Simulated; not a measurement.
# La (Lanthanum) (001): surface energy and levels, part 2 of 3

This session takes La (Lanthanum) and sets out to find the bulk's equilibrium cell, then cut the (001) surface, relax it and get its surface energy and levels.

DFT LDA, scalar-relativistic, plane waves, PAW.

## 5. The bulk in the cell of the plane

input.yaml

```yaml
crystal:
  lattice:
    - [3.5571043262, 0.0, 0.0]
    - [-1.7785521631, 3.0805427104, 0.0]
    - [0.0, 0.0, 5.9497670996]
  atoms:
    - { symbol: La, position: [0.3333333333, 0.6666666667, 0.25] }
    - { symbol: La, position: [0.6666666667, 0.3333333333, 0.75] }
basis:
  ecutwfc: 420
kpoints:
  mp_grid: { grid: [12, 12, 6] }
hamiltonian:
  xc: lda
scf:
  occupations: { method: gaussian, width: 0.1 }
output:
  forces: true
  stress: true
  eigenvalues: true
```

Launch:

```console
> dft run input.yaml --threads 1 --pin off --max-ram 2560MiB --backend cpu --events-out ev --progress --plain --runs-dir out
```

The log of the run (excerpt; [...] marks lines left out):

```text
Warning: RAYON_NUM_THREADS=1 ignored (pool sized by the plan → 1); use --threads N
[...]
Pseudopotentials: kind: paw
Pseudopotential: La, paw, valence charge 11, recommended cutoff 420 eV (normal), La.paw
Functional definition: SPW92
[...]
Crystal: 2 atoms, lattice volume = 65.196 Å³
Basis set: ecut = 420 eV, 1285 PW (Γ)
Bands: 15, of which v1, the nominal top of the filled ones, is band 11 counted from 1 (10 counted from 0)
Symmetry: 24 space group operations
[...]
  atom   2  La     0.00000000    -0.00000000    -0.00000000
[...]
--- Stress (GPa, compression-positive) ---
        0.233295       0.000000       0.000000
        0.000000       0.233295       0.000000
        0.000000       0.000000      -0.660983
  P = ⅓ Tr σ = -0.0648 GPa (-0.648 kbar)
--- Band table (eV; the first three rows and the last of 76) ---
  k-point 0: bands = ["-20.2310", "-19.9347", "-4.7764", "-3.0073", "-3.0073", "-2.8494", "-2.7811", "-2.7811", "9.4376", "10.6546", "13.4540", "13.9777", "13.9777", "14.0426", "14.1023"]
[...]
```

It took 4.4 s on 1 thread of Intel Xeon Platinum 8488C (Sapphire Rapids), shared host; peak memory 0.41 GiB.

Bulk reference and slab share their plane, in-plane mesh and smearing. Its energy with the smearing taken to zero: -6076.1091 eV/atom.

## 6. Cutting the (001) slab

Planes are indexed in the bulk's conventional cell (P6_3/mmc (No. 194)), a = 3.557 Å, b = 3.557 Å, c = 5.950 Å, α = 90.00°, β = 90.00°, γ = 120.00°.

The slab is a (001) slab, 11.9 Å thick as cut, with 15 Å of vacuum; its outer planes are La (top) and La (bottom).

The slab as cut. Layers, bottom to top:

```
plane  atoms per cell  height over the lowest (Å)
    1              La                        0.00
    2              La                        2.97
    3              La                        5.95
    4              La                        8.92
    5              La                       11.90
```

## 7. Single point on the unrelaxed (001) slab

A dipole layer in the vacuum cancels the field that periodic copies would set up if the slab's two faces differ.

input.yaml

```yaml
crystal:
  lattice:
    - [3.5571043262, 0.0, 0.0]
    - [-1.7785521631, 3.0805427104, 0.0]
    - [0.0, 0.0, 26.8995341992]
  atoms:
    - { symbol: La, position: [0.3333333333, 0.6666666667, 0.2788152369] }
    - { symbol: La, position: [0.6666666667, 0.3333333333, 0.3894076184] }
    - { symbol: La, position: [0.3333333333, 0.6666666667, 0.5] }
    - { symbol: La, position: [0.6666666667, 0.3333333333, 0.6105923816] }
    - { symbol: La, position: [0.3333333333, 0.6666666667, 0.7211847631] }
basis:
  ecutwfc: 420
kpoints:
  mp_grid: { grid: [12, 12, 1] }
hamiltonian:
  xc: lda
scf:
  occupations: { method: gaussian, width: 0.1 }
output:
  forces: true
  stress: true
  eigenvalues: true
efield:
  axis: 3
  dipole_correction: true
```

Launch:

```console
> dft run input.yaml --threads 1 --pin off --max-ram 2560MiB --backend cpu --events-out ev --progress --plain --runs-dir out
```

The log of the run:

```text
Warning: RAYON_NUM_THREADS=1 ignored (pool sized by the plan → 1); use --threads N
Engine: dft, x86_64-unknown-linux-gnu
Pseudopotentials: kind: paw
Pseudopotential: La, paw, valence charge 11, recommended cutoff 420 eV (normal), La.paw
Functional definition: SPW92
  exchange = slater_x
  correlation = pw_c
Crystal: 5 atoms, lattice volume = 294.760 Å³
Basis set: ecut = 420 eV, 5699 PW (Γ)
Bands: 33, of which v1, the nominal top of the filled ones, is band 28 counted from 1 (27 counted from 0)
Symmetry: 6 space group operations
k-points: 19 of 144 (time reversal used)
Non-local potential: La, projectors of the file, l = 0: 3, l = 1: 2, l = 2: 2, l = 3: 3
PAW form: soft (Blöchl's): semilocal exchange-correlation on the pseudo side does not see the compensation charge
PAW frozen core: La, regenerated for the run's functional, and the local potential with it (the file was generated under x = pbe(κ = 0.804, μ = 0.2195149727645171), c = pbe(β = 0.06672455060314922))
PAW one-centre angular grid: La, 590 points (default); XC on 64 Gauss nodes
Initial density: superposition of atomic densities (neutral atoms: chi_scale 0, normalization atom), corrected by the library's trained network
Initial wavefunctions: pseudopotential atomic-orbital guess
Functional: x = slater, c = lda
SCF iter   1: F=—  HF=-30379.319073 eV  |F-HF|=—  |Δ(HF+E_count)|=         —  Δρ=4.65e-3  dr2=2.23e-1  ethr=1.77e-3  p=0.000 e·Å  D=1.04e-13 V/Å  ΔV_dip=-0.00 eV  dr2_dipole=1.56e-6  V_vac-E_F(+/−)=3.54/3.54 eV  ⟨swp⟩=8.2  Hψ=3705  notcnv=0
efield: sawtooth ramp at fractional position 0.9500 (placed from the atoms, in the widest stretch of the axis that holds none; the zero of the levels goes with the place), width 0.1000; the density the first Hamiltonian is built on has a dipole p = 0.000 e·Å; the dipole correction subtracts the counter field D = 1.04e-13 V/Å, which shifts the + side's vacuum level by -0.00 eV against the − side's; the planar-averaged density in the ramp window peaks in size at 1.8e-4 e/Å³
preconditioner: auto → LDOS  [metal: Δε(μ)=0.018 eV  Ē_g=11.775 eV  σ=0.100 eV  W_gap=0.10  n_scr=34 (ndim 8)  ℏωp=14.5 eV  f_vac=0.377  D(μ)=13.05/eV (n_scr^D=126)  β→1.0]
SCF iter   2: F=—  HF=-30379.307869 eV  |F-HF|=—  |Δ(HF+E_count)|=   1.12e-2  Δρ=2.17e-3  dr2=2.79e-2  ethr=4.05e-4  p=-0.000 e·Å  D=-1.46e-5 V/Å  ΔV_dip=0.00 eV  dr2_dipole=1.79e-6  V_vac-E_F(+/−)=3.50/3.50 eV  ⟨swp⟩=5.2  Hψ=1442  notcnv=0  defer=6
SCF iter   3: F=—  HF=-30379.304133 eV  |F-HF|=—  |Δ(HF+E_count)|=   3.74e-3  Δρ=8.39e-4  dr2=9.31e-3  ethr=5.08e-5  p=-0.000 e·Å  D=-7.45e-6 V/Å  ΔV_dip=0.00 eV  dr2_dipole=1.84e-7  V_vac-E_F(+/−)=3.49/3.48 eV  ⟨swp⟩=3.2  Hψ=1315  notcnv=0  defer=6
SCF iter   4: F=—  HF=-30379.303482 eV  |F-HF|=—  |Δ(HF+E_count)|=   6.51e-4  Δρ=4.61e-4  dr2=2.95e-3  ethr=1.69e-5  p=-0.000 e·Å  D=-2.98e-6 V/Å  ΔV_dip=0.00 eV  dr2_dipole=1.91e-9  V_vac-E_F(+/−)=3.44/3.44 eV  ⟨swp⟩=1.5  Hψ=660  notcnv=0  defer=6
SCF iter   5: F=—  HF=-30379.303286 eV  |F-HF|=—  |Δ(HF+E_count)|=   1.96e-4  Δρ=1.02e-4  dr2=2.13e-4  ethr=5.36e-6  p=-0.000 e·Å  D=-1.52e-6 V/Å  ΔV_dip=0.00 eV  dr2_dipole=4.95e-9  V_vac-E_F(+/−)=3.42/3.42 eV  ⟨swp⟩=1.8  Hψ=659  notcnv=0  defer=6
SCF iter   6: F=—  HF=-30379.303284 eV  |F-HF|=—  |Δ(HF+E_count)|=   1.99e-6  Δρ=2.70e-5  dr2=6.52e-6  ethr=3.88e-7  p=-0.000 e·Å  D=-9.54e-7 V/Å  ΔV_dip=0.00 eV  dr2_dipole=7.53e-10  V_vac-E_F(+/−)=3.40/3.40 eV  ⟨swp⟩=2.2  Hψ=870  notcnv=0  defer=6
SCF iter   7: F=—  HF=-30379.303326 eV  |F-HF|=—  |Δ(HF+E_count)|=   4.18e-5  Δρ=1.07e-5  dr2=1.30e-6  ethr=1.19e-8  p=-0.000 e·Å  D=-3.73e-7 V/Å  ΔV_dip=0.00 eV  dr2_dipole=7.60e-13  V_vac-E_F(+/−)=3.40/3.40 eV  ⟨swp⟩=2.7  Hψ=1192  notcnv=0  defer=6
SCF iter   8: F=-30379.303326 eV  HF=-30379.303326 eV  |F-HF|=3.45e-8  |Δ(HF+E_count)|=   1.62e-8  Δρ=3.06e-6  dr2=6.82e-8  ethr=1.82e-10  p=-0.000 e·Å  D=-2.73e-7 V/Å  ΔV_dip=0.00 eV  dr2_dipole=1.37e-10  V_vac-E_F(+/−)=3.39/3.39 eV  ⟨swp⟩=12.1  Hψ=4272  notcnv=0
WARN: efield: at this solve's end the planar-averaged density reaches 2.61e-5 e/Å³ inside the ramp window [0.9128, 0.0872] (bound 1e-5 e/Å³); the window's nearer edge stands 5.16 Å from this solve's nearest atom along the axis. Its work functions, free energy, forces, stress, dipole, levels and responses can be off, and this figure does not tell by how much. A short vacuum, a low `basis.ecutwfc` or `basis.ecutrho_ratio` and negative occupations (`scf.occupations.method`) can put density there. See the manual's quickstart, § The vacuum guard
SCF 1 converged in 8 iterations: F = -30379.303326 eV  dr2 = 6.82e-8
SCF converged after 8 iterations
Free energy (F): -30379.303326 eV
Harris-Foulkes:  -30379.303326 eV  (|F-HF|=3.45e-8)
Internal energy: -30379.239161 eV  (E = F + TS)
E sigma→0 (E₀):  -30379.271244 eV
Entropy (-TS):   -0.064165 eV (-12.833 meV/atom)
Fermi energy:    5.492246 eV
Dipole field:    D = 0.000013 V/Å  (p = 0.000021 e·Å, saw-weighted, corrected)
Work function:   Φ+ = 3.3930 eV   Φ− = 3.3933 eV
Levels:          The Fermi level and band energies are counted from a zero that moves with the ramp; work functions are not
Vacuum region:   at the solve's end the planar-averaged density reaches 2.61e-5 e/Å³ inside the ramp window [0.9128, 0.0872] (bound 1e-5 e/Å³)
--- Per-component energies (eV) ---
  E_band       = -522.735673
  E_kinetic    = 973.778803
  E_local      = -24571.071772  (includes V_loc(G=0)·N_el)
  E_nonlocal   = 493.888470
  E_hartree    = 11826.456464
  E_xc         = -693.973129
  E_vxc        = -740.046626  (∫ρ·V_xc dr)
  E_paw        = -26217.769929  (= ΣΔE_a)
  E_vpaw       = -332.161134  (= ΣTr[D̂ρ^β])
  E_aug_tail   = -0.000001  (compensation charges beyond the density's cutoff)
  E_efield     = 0.000000  (sawtooth field / dipole correction)
  E_vefield    = 0.000000  (∫n·V_field dr)
  E_ewald      = 7807.838351
  E_core_change = 1.613582  (= ΣΔE_core)
  E_smearing   = -0.064165  (= −TS)
  E_closure    = -0.000000  (closes the sum)
  Σ components = -30379.303326   (vs F -30379.303326, Δ=0.00e0)
--- Forces (eV/Å), atoms counted from 1 ---
  atom   1  La     0.00000000     0.00000000     0.14044795
  atom   2  La    -0.00000000     0.00000000    -0.13562489
  atom   3  La     0.00000000    -0.00000000    -0.00000848
  atom   4  La     0.00000000     0.00000000     0.13563941
  atom   5  La    -0.00000000     0.00000000    -0.14045977
  max |Σ_I F_I| component: 5.78e-6 eV/Å
--- Stress (GPa, compression-positive) ---
       -0.615498      -0.000000      -0.000000
       -0.000000      -0.615498      -0.000000
       -0.000000       0.000000      -0.466121
  P = ⅓ Tr σ = -0.5657 GPa (-5.657 kbar)
--- Band table (eV; the first three rows and the last of 19) ---
  k-point 0: bands = ["-27.3999", "-27.3989", "-27.1436", "-27.0020", "-26.9258", "-11.6753", "-11.4581", "-11.0442", "-10.4612", "-10.1660", "-10.1660", "-10.1654", "-10.1654", "-9.9892", "-9.9353", "-9.9353", "-9.8196", "-9.8196", "-9.7652", "-9.7652", "2.6545", "3.1211", "3.5837", "3.7522", "3.8031", "5.6625", "5.7483", "6.2845", "6.3597", "6.6874", "6.7017", "6.8529", "6.8840"]
  k-point 1: bands = ["-27.3841", "-27.3832", "-27.1260", "-26.9874", "-26.9137", "-11.6389", "-11.4338", "-11.0376", "-10.4914", "-10.2947", "-10.2715", "-10.1945", "-10.1937", "-10.0477", "-10.0176", "-9.9681", "-9.9025", "-9.8804", "-9.8453", "-9.7848", "2.8788", "3.3386", "3.8081", "3.9749", "4.0350", "5.6501", "5.7540", "6.1055", "6.1577", "6.3428", "6.3432", "6.5768", "6.7003"]
  k-point 2: bands = ["-27.3405", "-27.3398", "-27.0769", "-26.9470", "-26.8809", "-11.5364", "-11.3718", "-11.0381", "-10.6867", "-10.6151", "-10.5068", "-10.3116", "-10.2711", "-10.2696", "-10.2411", "-10.1292", "-10.0538", "-9.9708", "-9.9144", "-9.8400", "3.4416", "3.8506", "4.2994", "4.4586", "4.5540", "5.4842", "5.5300", "5.7725", "5.9156", "5.9296", "6.0282", "6.2869", "6.3842"]
  k-point 18: bands = ["-27.1244", "-27.1244", "-26.8033", "-26.7476", "-26.7474", "-11.4299", "-11.3903", "-11.3824", "-11.3644", "-11.3248", "-11.2028", "-11.1880", "-11.1843", "-10.9551", "-10.8047", "-10.7507", "-10.6307", "-10.4021", "-10.2676", "-10.2169", "4.1538", "4.6997", "4.9092", "4.9986", "5.3707", "5.4256", "5.6743", "6.0282", "6.1597", "6.1899", "6.4593", "6.5585", "6.5630"]
```

It took 23 s on 1 thread of Intel Xeon Platinum 8488C (Sapphire Rapids), shared host; peak memory 0.5 GiB.

Read from this run: work function 3.39 eV.

[end of part 2 of 3]
